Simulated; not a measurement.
# MoF6: the cell at several levels of theory, part 2 of 2

Plane waves. Earlier steps stand in the parts before.

## 3. Relaxing with r2SCAN+rVV10

It starts from the cell of step 2.

Contents of input.yaml:

```yaml
crystal:
  lattice:
    - [-3.2277906028, 3.2277906028, 3.2277906028]
    - [3.2277906028, -3.2277906028, 3.2277906028]
    - [3.2277906028, 3.2277906028, -3.2277906028]
  atoms:
    - { symbol: Mo, position: [0.0, 0.0, 0.0] }
    - { symbol: F, position: [0.7145527555, 0.7145527555, 0.0] }
    - { symbol: F, position: [0.2854472445, 0.2854472445, 0.0] }
    - { symbol: F, position: [0.0, 0.2854472445, 0.2854472445] }
    - { symbol: F, position: [0.0, 0.7145527555, 0.7145527555] }
    - { symbol: F, position: [0.7145527555, 0.0, 0.7145527555] }
    - { symbol: F, position: [0.2854472445, 0.0, 0.2854472445] }
kpoints:
  mp_grid: { grid: [6, 6, 6] }
hamiltonian:
  xc: r2scan
  dispersion: rvv10
scf:
  occupations: { method: fermi_dirac, width: 0.02 }
relax:
  f_tol: 0.005
  cell: {}
```

On the command line:

```sh
dft run input.yaml --threads 4 --pin off --max-ram 5529MiB --backend cpu --events-out ev --progress --plain --runs-dir out
```

Log:

```text
Warning: RAYON_NUM_THREADS=4 ignored (pool sized by the plan → 4); use --threads N
Engine: dft, aarch64-unknown-linux-gnu
Pseudopotentials: kind: paw
Pseudopotential: Mo, paw, valence charge 14, recommended cutoff 500 eV (meta_gga), Mo.paw
Pseudopotential: F, paw, valence charge 7, recommended cutoff 500 eV (meta_gga), F.paw
Functional definition: r2SCAN+rVV10
  parameter k0 = 0.174
  parameter k1 = 0.065
  parameter a1 = 4.9479
  exchange = r2scan_x(k0 = k0, k1 = k1, a1 = a1)
  correlation = r2scan_c + rvv10(11.95, 0.0093)
Crystal: 7 atoms, lattice volume = 134.517 Å³
Basis set: ecut = 500 eV, 3463 PW (Γ), exchange–correlation on 192×192×192 points (64 copies of the dense FFT grid, shifted against one another)
Bands: 35, of which v1, the nominal top of the filled ones, is band 28 counted from 1 (27 counted from 0)
Symmetry: 48 space group operations
Space group: Im-3m (ITA 229), of the structure as read, at distance tolerance 5.1e-5 Å
k-points: 16 of 216
Non-local potential: Mo, projectors of the file, l = 0: 3, l = 1: 2, l = 2: 2, l = 3: 1
Non-local potential: F, projectors of the file, l = 0: 2, l = 1: 2, l = 2: 1
PAW form: soft (Blöchl's): semilocal exchange-correlation on the pseudo side does not see the compensation charge
rVV10 density: all electrons in the spheres
PAW frozen core: Mo, regenerated for the run's functional (the file was generated under x = pbe(κ = 0.804, μ = 0.2195149727645171), c = pbe(β = 0.06672455060314922))
PAW frozen core: F, regenerated for the run's functional (the file was generated under x = pbe(κ = 0.804, μ = 0.2195149727645171), c = pbe(β = 0.06672455060314922))
PAW one-centre angular grid: Mo, 590 points (default); XC on 160 Gauss nodes
PAW one-centre angular grid: F, 302 points (default); XC on 160 Gauss nodes
Initial density: superposition of atomic densities (neutral atoms: chi_scale 0, normalization atom), corrected by the library's trained network
Initial wavefunctions: pseudopotential atomic-orbital guess
Functional: x = r2scan, c = r2scan + rvv10(b = 11.95, C = 0.0093); τ floored in thin density (d = 2e-4 eV/Å³)
SCF iter   1: F=—  HF=-9823.629328 eV  |F-HF|=—  |Δ(HF+E_count)|=         —  Δρ=2.08e-2  dr2=9.39e-1  dr2_τ=3.91e-1  ethr=1.77e-3  ⟨swp⟩=6.6  Hψ=2396  notcnv=0
preconditioner: auto → Resta (q_TF=auto, 2.358 Å⁻¹)  ε∞=3.2  [insulator: Δε(μ)=5.196 eV  Ē_g=15.034 eV  σ=0.020 eV  W_gap=1.00  n_scr=18 (ndim 8)  ℏωp=22.2 eV  f_vac=0.417  D(μ)=0.00/eV (n_scr^D=0)  ε∞_Penn≈3.2]
SCF iter   2: F=—  HF=-9823.556476 eV  |F-HF|=—  |Δ(HF+E_count)|=   7.29e-2  Δρ=1.50e-2  dr2=2.34e-1  dr2_τ=8.86e-2  ethr=1.68e-3  ⟨swp⟩=2.5  Hψ=994  notcnv=0  defer=25
SCF iter   3: F=—  HF=-9823.515721 eV  |F-HF|=—  |Δ(HF+E_count)|=   4.08e-2  Δρ=2.87e-3  dr2=6.05e-3  dr2_τ=8.25e-4  ethr=4.18e-4  ⟨swp⟩=2.0  Hψ=829  notcnv=0  defer=25
SCF iter   4: F=—  HF=-9823.514193 eV  |F-HF|=—  |Δ(HF+E_count)|=   1.53e-3  Δρ=8.29e-4  dr2=4.77e-4  dr2_τ=1.21e-4  ethr=1.08e-5  ⟨swp⟩=2.0  Hψ=1064  notcnv=0  defer=25
SCF iter   5: F=—  HF=-9823.514176 eV  |F-HF|=—  |Δ(HF+E_count)|=   1.75e-5  Δρ=2.13e-4  dr2=8.48e-5  dr2_τ=3.14e-5  ethr=8.51e-7  ⟨swp⟩=2.0  Hψ=1000  notcnv=0  defer=25
SCF iter   6: F=—  HF=-9823.514280 eV  |F-HF|=—  |Δ(HF+E_count)|=   1.04e-4  Δρ=7.64e-5  dr2=9.27e-6  dr2_τ=5.35e-7  ethr=1.51e-7  ⟨swp⟩=1.0  Hψ=551  notcnv=0  defer=25
SCF iter   7: F=-9823.514280 eV  HF=-9823.514280 eV  |F-HF|=9.18e-8  |Δ(HF+E_count)|=   3.17e-7  Δρ=7.75e-6  dr2=8.26e-8  dr2_τ=9.56e-9  ethr=1.79e-10  ⟨swp⟩=3.9  Hψ=2479  notcnv=0
SCF 1 converged in 7 iterations: F = -9823.514280 eV  dr2 = 8.26e-8
relax step   1: F+E_penalty+E_count = -9823.51428035 eV  Δ(F+E_penalty+E_count) = +0.000e0 eV  max|allowed force component| = 4.894e-1 eV/Å  Δτ_max = 0.0000 Å  P = -2.429 GPa  Ω = 134.517 Å³  (7 SCF iters, dr2 threshold 1.00e-7 eV, accepted)
Crystal: 7 atoms, lattice volume = 131.412 Å³
Basis set: ecut = 500 eV, 3367 PW (Γ), exchange–correlation on 192×192×192 points (64 copies of the dense FFT grid, shifted against one another)
rVV10 density: all electrons in the spheres
Initial density: handed on by an earlier stage of this run
Initial wavefunctions: those handed on with the density
iter 1 solved again at ethr=7.45e-6 eV; its pass at ethr=3.10e-3 eV (dr2=4.17e-3 eV) is discarded
SCF iter   1: F=—  HF=-9823.500876 eV  |F-HF|=—  |Δ(HF+E_count)|=         —  Δρ=2.11e-3  dr2=4.09e-3  dr2_τ=3.66e-2  ethr=7.45e-6  ⟨swp⟩=1.4  Hψ=2545  notcnv=0
preconditioner: auto → Resta (q_TF=auto, 2.367 Å⁻¹)  ε∞=3.3  [insulator: Δε(μ)=4.717 eV  Ē_g=14.844 eV  σ=0.020 eV  W_gap=1.00  n_scr=18 (ndim 8)  ℏωp=22.4 eV  f_vac=0.413  D(μ)=0.00/eV (n_scr^D=0)  ε∞_Penn≈3.3]
SCF iter   2: F=—  HF=-9823.541127 eV  |F-HF|=—  |Δ(HF+E_count)|=   4.03e-2  Δρ=9.40e-4  dr2=6.24e-4  dr2_τ=7.73e-5  ethr=7.30e-6  ⟨swp⟩=3.5  Hψ=1172  notcnv=0
SCF iter   3: F=—  HF=-9823.541462 eV  |F-HF|=—  |Δ(HF+E_count)|=   3.35e-4  Δρ=4.86e-4  dr2=2.26e-4  dr2_τ=5.84e-5  ethr=1.11e-6  ⟨swp⟩=2.9  Hψ=1028  notcnv=0
SCF iter   4: F=—  HF=-9823.541466 eV  |F-HF|=—  |Δ(HF+E_count)|=   4.08e-6  Δρ=1.92e-4  dr2=5.35e-5  dr2_τ=6.38e-6  ethr=4.03e-7  ⟨swp⟩=3.0  Hψ=990  notcnv=0
SCF iter   5: F=—  HF=-9823.541475 eV  |F-HF|=—  |Δ(HF+E_count)|=   9.17e-6  Δρ=6.63e-5  dr2=7.29e-6  dr2_τ=2.03e-7  ethr=9.55e-8  ⟨swp⟩=1.2  Hψ=621  notcnv=0
SCF iter   6: F=-9823.541481 eV  HF=-9823.541480 eV  |F-HF|=3.47e-7  |Δ(HF+E_count)|=   5.58e-6  Δρ=1.01e-5  dr2=1.75e-7  dr2_τ=1.15e-8  ethr=1.25e-9  ⟨swp⟩=3.0  Hψ=2184  notcnv=0
SCF 2 converged in 6 iterations: F = -9823.541481 eV  dr2 = 1.75e-7
relax step   2: F+E_penalty+E_count = -9823.54148075 eV  Δ(F+E_penalty+E_count) = -2.720e-2 eV  max|allowed force component| = 3.959e-2 eV/Å  Δτ_max = 0.0017 Å  P = -0.421 GPa  Ω = 131.412 Å³  energy of the carried Pulay correction = +1.880e-3 eV  (6 SCF iters, dr2 threshold 7.00e-7 eV, accepted)
Crystal: 7 atoms, lattice volume = 128.090 Å³
Basis set: ecut = 500 eV, 3319 PW (Γ), exchange–correlation on 192×192×192 points (64 copies of the dense FFT grid, shifted against one another)
rVV10 density: all electrons in the spheres
iter 1 solved again at ethr=4.66e-6 eV; its pass at ethr=3.10e-3 eV (dr2=2.61e-3 eV) is discarded
SCF iter   1: F=—  HF=-9823.529674 eV  |F-HF|=—  |Δ(HF+E_count)|=         —  Δρ=1.99e-3  dr2=2.45e-3  dr2_τ=8.96e-2  ethr=4.66e-6  ⟨swp⟩=2.1  Hψ=2573  notcnv=0
preconditioner: auto → Resta (q_TF=auto, 2.377 Å⁻¹)  ε∞=3.3  [insulator: Δε(μ)=4.751 eV  Ē_g=14.920 eV  σ=0.020 eV  W_gap=1.00  n_scr=18 (ndim 8)  ℏωp=22.7 eV  f_vac=0.403  D(μ)=0.00/eV (n_scr^D=0)  ε∞_Penn≈3.3]
SCF iter   2: F=—  HF=-9823.546917 eV  |F-HF|=—  |Δ(HF+E_count)|=   1.72e-2  Δρ=1.13e-3  dr2=4.57e-4  dr2_τ=1.57e-4  ethr=4.37e-6  ⟨swp⟩=3.7  Hψ=1195  notcnv=0
SCF iter   3: F=—  HF=-9823.547251 eV  |F-HF|=—  |Δ(HF+E_count)|=   3.34e-4  Δρ=4.88e-4  dr2=1.05e-4  dr2_τ=2.90e-5  ethr=8.16e-7  ⟨swp⟩=3.0  Hψ=1013  notcnv=0
SCF iter   4: F=—  HF=-9823.547435 eV  |F-HF|=—  |Δ(HF+E_count)|=   1.84e-4  Δρ=4.81e-5  dr2=5.97e-6  dr2_τ=3.70e-7  ethr=1.88e-7  ⟨swp⟩=3.0  Hψ=1008  notcnv=0
SCF iter   5: F=—  HF=-9823.547437 eV  |F-HF|=—  |Δ(HF+E_count)|=   2.15e-6  Δρ=3.95e-5  dr2=1.79e-6  dr2_τ=3.02e-7  ethr=1.07e-8  ⟨swp⟩=2.9  Hψ=924  notcnv=0
SCF iter   6: F=-9823.547438 eV  HF=-9823.547438 eV  |F-HF|=1.30e-7  |Δ(HF+E_count)|=   8.78e-7  Δρ=9.32e-6  dr2=1.93e-7  dr2_τ=2.09e-8  ethr=7.92e-10  ⟨swp⟩=2.0  Hψ=2045  notcnv=0
SCF 3 converged in 6 iterations: F = -9823.547438 eV  dr2 = 1.93e-7
relax step   3: F+E_penalty+E_count = -9823.54743828 eV  Δ(F+E_penalty+E_count) = -5.958e-3 eV  max|allowed force component| = 4.861e-2 eV/Å  Δτ_max = 0.0130 Å  P = +0.095 GPa  Ω = 128.090 Å³  energy of the carried Pulay correction = +3.976e-3 eV  (6 SCF iters, dr2 threshold 4.44e-7 eV, accepted)
Crystal: 7 atoms, lattice volume = 125.634 Å³
Basis set: ecut = 500 eV, 3151 PW (Γ), exchange–correlation on 192×192×192 points (64 copies of the dense FFT grid, shifted against one another)
rVV10 density: all electrons in the spheres
iter 1 solved again at ethr=2.35e-6 eV; its pass at ethr=3.10e-3 eV (dr2=1.32e-3 eV) is discarded
SCF iter   1: F=—  HF=-9823.532958 eV  |F-HF|=—  |Δ(HF+E_count)|=         —  Δρ=1.56e-3  dr2=1.31e-3  dr2_τ=6.71e-2  ethr=2.35e-6  ⟨swp⟩=1.8  Hψ=2568  notcnv=0
preconditioner: auto → Resta (q_TF=auto, 2.385 Å⁻¹)  ε∞=3.4  [insulator: Δε(μ)=4.740 eV  Ē_g=14.918 eV  σ=0.020 eV  W_gap=1.00  n_scr=18 (ndim 8)  ℏωp=23.0 eV  f_vac=0.394  D(μ)=0.00/eV (n_scr^D=0)  ε∞_Penn≈3.4]
SCF iter   2: F=—  HF=-9823.549629 eV  |F-HF|=—  |Δ(HF+E_count)|=   1.67e-2  Δρ=9.32e-4  dr2=2.91e-4  dr2_τ=1.11e-4  ethr=2.34e-6  ⟨swp⟩=3.6  Hψ=1177  notcnv=0
SCF iter   3: F=—  HF=-9823.549831 eV  |F-HF|=—  |Δ(HF+E_count)|=   2.02e-4  Δρ=3.99e-4  dr2=6.92e-5  dr2_τ=1.86e-5  ethr=5.20e-7  ⟨swp⟩=3.0  Hψ=1040  notcnv=0
SCF iter   4: F=—  HF=-9823.549995 eV  |F-HF|=—  |Δ(HF+E_count)|=   1.64e-4  Δρ=5.76e-5  dr2=9.10e-6  dr2_τ=5.94e-7  ethr=1.24e-7  ⟨swp⟩=2.3  Hψ=915  notcnv=0
SCF iter   5: F=—  HF=-9823.549995 eV  |F-HF|=—  |Δ(HF+E_count)|=   2.28e-7  Δρ=2.78e-5  dr2=1.00e-6  dr2_τ=1.28e-7  ethr=1.62e-8  ⟨swp⟩=1.0  Hψ=560  notcnv=0
SCF iter   6: F=—  HF=-9823.549996 eV  |F-HF|=—  |Δ(HF+E_count)|=   9.36e-7  Δρ=8.51e-6  dr2=2.03e-7  dr2_τ=1.31e-8  ethr=1.79e-9  ⟨swp⟩=2.0  Hψ=842  notcnv=0
SCF iter   7: F=-9823.549996 eV  HF=-9823.549996 eV  |F-HF|=2.42e-9  |Δ(HF+E_count)|=   1.11e-7  Δρ=1.37e-6  dr2=1.93e-9  dr2_τ=2.06e-10  ethr=2.64e-10  ⟨swp⟩=4.0  Hψ=1808  notcnv=0
SCF 4 converged in 7 iterations: F = -9823.549996 eV  dr2 = 1.93e-9
relax step   4: F+E_penalty+E_count = -9823.54999578 eV  Δ(F+E_penalty+E_count) = -2.557e-3 eV  max|allowed force component| = 2.881e-2 eV/Å  Δτ_max = 0.0121 Å  P = +0.146 GPa  Ω = 125.634 Å³  energy of the carried Pulay correction = +5.584e-3 eV  (7 SCF iters, dr2 threshold 1.48e-7 eV, accepted)
Crystal: 7 atoms, lattice volume = 126.148 Å³
rVV10 density: all electrons in the spheres
iter 1 solved again at ethr=2.73e-7 eV; its pass at ethr=3.10e-3 eV (dr2=1.53e-4 eV) is discarded
SCF iter   1: F=—  HF=-9823.547856 eV  |F-HF|=—  |Δ(HF+E_count)|=         —  Δρ=3.37e-4  dr2=8.89e-5  dr2_τ=1.18e-3  ethr=2.73e-7  ⟨swp⟩=2.0  Hψ=2551  notcnv=0
preconditioner: auto → Resta (q_TF=auto, 2.383 Å⁻¹)  ε∞=3.4  [insulator: Δε(μ)=4.712 eV  Ē_g=14.827 eV  σ=0.020 eV  W_gap=1.00  n_scr=18 (ndim 8)  ℏωp=22.9 eV  f_vac=0.398  D(μ)=0.00/eV (n_scr^D=0)  ε∞_Penn≈3.4]
SCF iter   2: F=—  HF=-9823.549502 eV  |F-HF|=—  |Δ(HF+E_count)|=   1.65e-3  Δρ=1.71e-4  dr2=2.11e-5  dr2_τ=2.17e-6  ethr=1.59e-7  ⟨swp⟩=2.0  Hψ=1120  notcnv=0
SCF iter   3: F=—  HF=-9823.549627 eV  |F-HF|=—  |Δ(HF+E_count)|=   1.24e-4  Δρ=1.14e-4  dr2=1.48e-5  dr2_τ=2.57e-6  ethr=3.77e-8  ⟨swp⟩=2.0  Hψ=938  notcnv=0
SCF iter   4: F=—  HF=-9823.549625 eV  |F-HF|=—  |Δ(HF+E_count)|=   2.06e-6  Δρ=2.85e-5  dr2=6.95e-7  dr2_τ=1.53e-7  ethr=2.65e-8  ⟨swp⟩=2.9  Hψ=772  notcnv=0
SCF iter   5: F=—  HF=-9823.549625 eV  |F-HF|=—  |Δ(HF+E_count)|=   5.51e-7  Δρ=7.23e-6  dr2=8.93e-8  dr2_τ=5.07e-9  ethr=1.24e-9  ⟨swp⟩=2.0  Hψ=992  notcnv=0
SCF iter   6: F=-9823.549626 eV  HF=-9823.549626 eV  |F-HF|=4.37e-9  |Δ(HF+E_count)|=   1.09e-7  Δρ=1.69e-6  dr2=4.54e-9  dr2_τ=2.84e-10  ethr=9.55e-11  ⟨swp⟩=4.0  Hψ=1667  notcnv=0
SCF 5 converged in 6 iterations: F = -9823.549626 eV  dr2 = 4.54e-9
relax step   5: F+E_penalty+E_count = -9823.54962554 eV  Δ(F+E_penalty+E_count) = +3.702e-4 eV  max|allowed force component| = 3.549e-2 eV/Å  Δτ_max = 0.0007 Å  P = -0.172 GPa  Ω = 126.148 Å³  energy of the carried Pulay correction = +5.243e-3 eV  (6 SCF iters, dr2 threshold 5.35e-8 eV, rejected (line search))
Crystal: 7 atoms, lattice volume = 125.878 Å³
rVV10 density: all electrons in the spheres
iter 1 solved again at ethr=8.07e-8 eV; its pass at ethr=3.10e-3 eV (dr2=4.52e-5 eV) is discarded
SCF iter   1: F=—  HF=-9823.549363 eV  |F-HF|=—  |Δ(HF+E_count)|=         —  Δρ=1.82e-4  dr2=2.66e-5  dr2_τ=3.20e-4  ethr=8.07e-8  ⟨swp⟩=2.0  Hψ=2477  notcnv=0
preconditioner: auto → Resta (q_TF=auto, 2.384 Å⁻¹)  ε∞=3.4  [insulator: Δε(μ)=4.721 eV  Ē_g=14.856 eV  σ=0.020 eV  W_gap=1.00  n_scr=18 (ndim 8)  ℏωp=22.9 eV  f_vac=0.397  D(μ)=0.00/eV (n_scr^D=0)  ε∞_Penn≈3.4]
SCF iter   2: F=—  HF=-9823.549793 eV  |F-HF|=—  |Δ(HF+E_count)|=   4.31e-4  Δρ=8.99e-5  dr2=5.70e-6  dr2_τ=6.09e-7  ethr=4.75e-8  ⟨swp⟩=2.0  Hψ=1120  notcnv=0
SCF iter   3: F=—  HF=-9823.549796 eV  |F-HF|=—  |Δ(HF+E_count)|=   2.21e-6  Δρ=5.53e-5  dr2=3.32e-6  dr2_τ=6.43e-7  ethr=1.02e-8  ⟨swp⟩=2.2  Hψ=928  notcnv=0
SCF iter   4: F=—  HF=-9823.549912 eV  |F-HF|=—  |Δ(HF+E_count)|=   1.17e-4  Δρ=1.53e-5  dr2=2.29e-7  dr2_τ=4.27e-8  ethr=5.93e-9  ⟨swp⟩=3.0  Hψ=848  notcnv=0
SCF iter   5: F=—  HF=-9823.549912 eV  |F-HF|=—  |Δ(HF+E_count)|=   1.29e-7  Δρ=3.95e-6  dr2=2.48e-8  dr2_τ=1.28e-9  ethr=4.08e-10  ⟨swp⟩=2.0  Hψ=992  notcnv=0
SCF iter   6: F=—  HF=-9823.549912 eV  |F-HF|=—  |Δ(HF+E_count)|=   3.12e-8  Δρ=7.38e-7  dr2=9.98e-10  dr2_τ=5.90e-11  ethr=4.43e-11  ⟨swp⟩=2.3  Hψ=911  notcnv=0
SCF iter   7: F=—  HF=-9823.549912 eV  |F-HF|=—  |Δ(HF+E_count)|=   1.48e-9  Δρ=2.66e-7  dr2=1.50e-10  dr2_τ=6.45e-12  ethr=1.78e-12  ⟨swp⟩=2.2  Hψ=843  notcnv=0
SCF iter   8: F=-9823.549912 eV  HF=-9823.549912 eV  |F-HF|=0.00e0  |Δ(HF+E_count)|=  2.91e-11  Δρ=4.11e-8  dr2=3.45e-12  dr2_τ=3.15e-13  ethr=1.00e-12  ⟨swp⟩=4.0  Hψ=1733  notcnv=0
SCF 6 converged in 8 iterations: F = -9823.549912 eV  dr2 = 3.45e-12
relax step   6: F+E_penalty+E_count = -9823.54991237 eV  Δ(F+E_penalty+E_count) = +8.341e-5 eV  max|allowed force component| = 3.766e-5 eV/Å  Δτ_max = 0.0004 Å  P = +0.002 GPa  Ω = 125.878 Å³  energy of the carried Pulay correction = +5.422e-3 eV  (8 SCF iters, accepted)
Basis set: ecut = 500 eV, 3151 PW (Γ), exchange–correlation on 180×180×180 points (64 copies of the dense FFT grid, shifted against one another)
rVV10 density: all electrons in the spheres
Initial wavefunctions: pseudopotential atomic-orbital guess (no wavefunctions were taken with the density)
iter 1 solved again at ethr=4.07e-7 eV; its pass at ethr=3.10e-3 eV (dr2=2.28e-4 eV) is discarded
SCF iter   1: F=—  HF=-9823.542867 eV  |F-HF|=—  |Δ(HF+E_count)|=         —  Δρ=2.95e-4  dr2=1.01e-5  dr2_τ=4.22e-5  ethr=4.07e-7  ⟨swp⟩=3.0  Hψ=3956  notcnv=0
preconditioner: auto → Resta (q_TF=auto, 2.384 Å⁻¹)  ε∞=3.4  [insulator: Δε(μ)=4.722 eV  Ē_g=14.852 eV  σ=0.020 eV  W_gap=1.00  n_scr=18 (ndim 8)  ℏωp=22.9 eV  f_vac=0.395  D(μ)=0.00/eV (n_scr^D=0)  ε∞_Penn≈3.4]
SCF iter   2: F=—  HF=-9823.543303 eV  |F-HF|=—  |Δ(HF+E_count)|=   4.36e-4  Δρ=1.49e-4  dr2=3.07e-6  dr2_τ=8.35e-6  ethr=1.80e-8  ⟨swp⟩=2.0  Hψ=1049  notcnv=0
SCF iter   3: F=—  HF=-9823.543427 eV  |F-HF|=—  |Δ(HF+E_count)|=   1.24e-4  Δρ=4.92e-5  dr2=2.41e-6  dr2_τ=5.03e-7  ethr=5.48e-9  ⟨swp⟩=2.0  Hψ=938  notcnv=0
SCF iter   4: F=—  HF=-9823.543426 eV  |F-HF|=—  |Δ(HF+E_count)|=   2.61e-7  Δρ=6.59e-6  dr2=8.27e-9  dr2_τ=1.67e-8  ethr=4.31e-9  ⟨swp⟩=2.0  Hψ=894  notcnv=0
SCF iter   5: F=—  HF=-9823.543426 eV  |F-HF|=—  |Δ(HF+E_count)|=   2.90e-8  Δρ=9.19e-7  dr2=2.81e-10  dr2_τ=3.20e-10  ethr=1.48e-11  ⟨swp⟩=2.0  Hψ=992  notcnv=0
SCF iter   6: F=-9823.543426 eV  HF=-9823.543426 eV  |F-HF|=7.28e-12  |Δ(HF+E_count)|=  4.77e-10  Δρ=2.53e-7  dr2=6.73e-11  dr2_τ=9.54e-12  ethr=1.00e-12  ⟨swp⟩=4.8  Hψ=1980  notcnv=0
SCF 7 converged in 6 iterations: F = -9823.543426 eV  dr2 = 6.73e-11
relax step   7: F+E_penalty+E_count = -9823.54342635 eV  Δ(F+E_penalty+E_count) = +6.486e-3 eV  max|allowed force component| = 1.093e-3 eV/Å  Δτ_max = 0.0000 Å  P = +0.042 GPa  Ω = 125.878 Å³  stress off target by 4.23e-2 GPa  SCF on the basis re-selected at this cell (its energy is not comparable with the rows above)  (6 SCF iters)
basis re-selected at this cell: Δ(F+E_penalty+E_count) = +6.486e-3 eV, ΔP = +0.040 GPa vs the last step (what re-selecting the basis moved, of the pressure what is left beyond the Pulay correction that the steps carried, after the strain that the cell walked since its last selection, with what the two solves' SCF thresholds leave and, on support functions, any second-order correction that the steps lacked; it is no measure of the basis error at this ecutwfc). The dense FFT grid was sized anew with the basis: this SCF ran on 45×45×45 points, the steps before it on 48×48×48, so part of this shift can come from that change (see relax.cell in the input reference). This SCF's stress stands 4.23e-2 GPa from its target on what of the cell is left free (relax.cell.stress_tol is 5.00e-2 GPa) and its largest allowed force component is 1.09e-3 eV/Å (relax.f_tol is 5.00e-3 eV/Å): within both
SCF converged after 6 iterations
Free energy (F): -9823.543426 eV
Harris-Foulkes:  -9823.543426 eV  (|F-HF|=7.28e-12)
Internal energy: -9823.543426 eV  (E = F + TS)
E sigma→0 (E₀):  -9823.543426 eV
Fermi energy:    -0.822540 eV
--- Per-component energies (eV) ---
  E_band       = -828.042411
  E_kinetic    = 1673.414817
  E_local      = -6910.740620  (includes V_loc(G=0)·N_el)
  E_nonlocal   = 570.149236
  E_hartree    = 2633.631097
  E_xc         = -644.288646
  E_vxc        = -944.865116  (∫ρ·V_xc dr)
  E_paw        = -4429.390938  (= ΣΔE_a)
  E_vpaw       = -552.696601  (= ΣTr[D̂ρ^β])
  E_aug_tail   = 0.003879  (compensation charges beyond the density's cutoff)
  E_vtau       = 69.429825  (kinetic-family band-sum trace: ∫τ·v_τ [+ j·A + Jᵃ·Aᵃ] dr)
  E_ewald      = -2715.912698
  E_core_change = -0.409553  (= ΣΔE_core)
  E_smearing   = -0.000000  (= −TS)
  E_closure    = -0.000000  (closes the sum)
  Σ components = -9823.543426   (vs F -9823.543426, Δ=0.00e0)
--- Forces (eV/Å), atoms counted from 1 ---
  atom   1  Mo     0.00000000    -0.00000000     0.00000000
  atom   2  F     -0.00000000     0.00000000    -0.00109337
  atom   3  F      0.00000000    -0.00000000     0.00109337
  atom   4  F      0.00109337    -0.00000000    -0.00000000
  atom   5  F     -0.00109337     0.00000000     0.00000000
  atom   6  F     -0.00000000    -0.00109337    -0.00000000
  atom   7  F      0.00000000     0.00109337     0.00000000
  max |Σ_I F_I| component: 1.52e-18 eV/Å
--- Stress (GPa, compression-positive) ---
        0.042319       0.000000       0.000000
        0.000000       0.042319      -0.000000
       -0.000000       0.000000       0.042319
  P = ⅓ Tr σ = 0.0423 GPa (0.423 kbar)
--- Relaxed structure (6 steps of the walk, 5 accepted, 1 SCFs on fresh bases) ---
  F+E_penalty+E_count = -9823.54342635 eV   max|allowed force component| = 1.093e-3 eV/Å   (the final SCF, on the basis selected at the relaxed cell)
  cell:  # Å, volume = 125.8783 Å³
    - [-3.1571624000719987, 3.1571624000719987, 3.1571624000719987]
    - [3.1571624000719987, -3.1571624000719987, 3.1571624000719987]
    - [3.1571624000719987, 3.1571624000719987, -3.1571624000719987]
  atoms:
    - { symbol: Mo, position: [-9.597030520283939e-21, 7.677624416227141e-20, 1.9194061040567823e-20] }
    - { symbol: F, position: [0.7104691347349874, 0.7104691347349874, 1.9194061040567973e-20] }
    - { symbol: F, position: [0.28953086526501265, 0.28953086526501265, 1.9194061040567925e-20] }
    - { symbol: F, position: [-9.597030520283908e-21, 0.28953086526501265, 0.28953086526501265] }
    - { symbol: F, position: [-9.597030520283788e-21, 0.7104691347349874, 0.7104691347349874] }
    - { symbol: F, position: [0.7104691347349874, 7.677624416227147e-20, 0.7104691347349874] }
    - { symbol: F, position: [0.28953086526501265, 7.677624416227144e-20, 0.28953086526501265] }
```

It took 28 s on 4 threads of Arm Neoverse V1, shared host; peak memory 0.9 GiB.

Ionic steps:

| step | energy change (meV/atom) | largest force (eV/Å) | pressure (GPa) | volume (Å³/atom) |
| --- | --- | --- | --- | --- |
| 1 | 0.0 | 0.4894 | -2.43 | 19.217 |
| 2 | -3.9 | 0.0396 | -0.42 | 18.773 |
| 3 | -4.7 | 0.0486 | 0.10 | 18.299 |
| 4 | -5.1 | 0.0288 | 0.15 | 17.948 |
| 5* | -5.0 | 0.0355 | -0.17 | 18.021 |
| 6 | -5.1 | 0.0000 | 0.00 | 17.983 |
| 7 | -4.2 | 0.0011 | 0.04 | 17.983 |

A star marks a trial step that the optimiser took back.

Step 7 solves the same cell on a plane-wave basis chosen anew, so the energy can jump there without a move.

The table lists every geometry solved, with passes on a fresh basis, whose energies don't compare exactly with the rows above.

|  | before | after | change |
| --- | --- | --- | --- |
| a (Å) | 6.456 | 6.314 | -2.19 % |
| volume (Å³/atom) | 19.217 | 17.983 | -6.42 % |
| shortest distance (Å) | 1.843 | 1.828 | -0.79 % |
| space group | Im-3m | Im-3m | same |

## 4. Results

The summary covers parts 1 to 2.

| level | a (Å) | volume (Å³/atom) | space group | SCF geometries |
| --- | --- | --- | --- | --- |
| PBE-D3(BJ) | 6.456 | 19.217 | Im-3m | 9 |
| r2SCAN+rVV10 | 6.314 | 17.983 | Im-3m | 7 |

**Reading.** From the start to the first minimum the volume moved by +5.8 %. The volume runs from r2SCAN+rVV10 (least) to PBE-D3(BJ) (most), a spread of 6.9 %, or 2.2 % in length if all axes shared it alike.
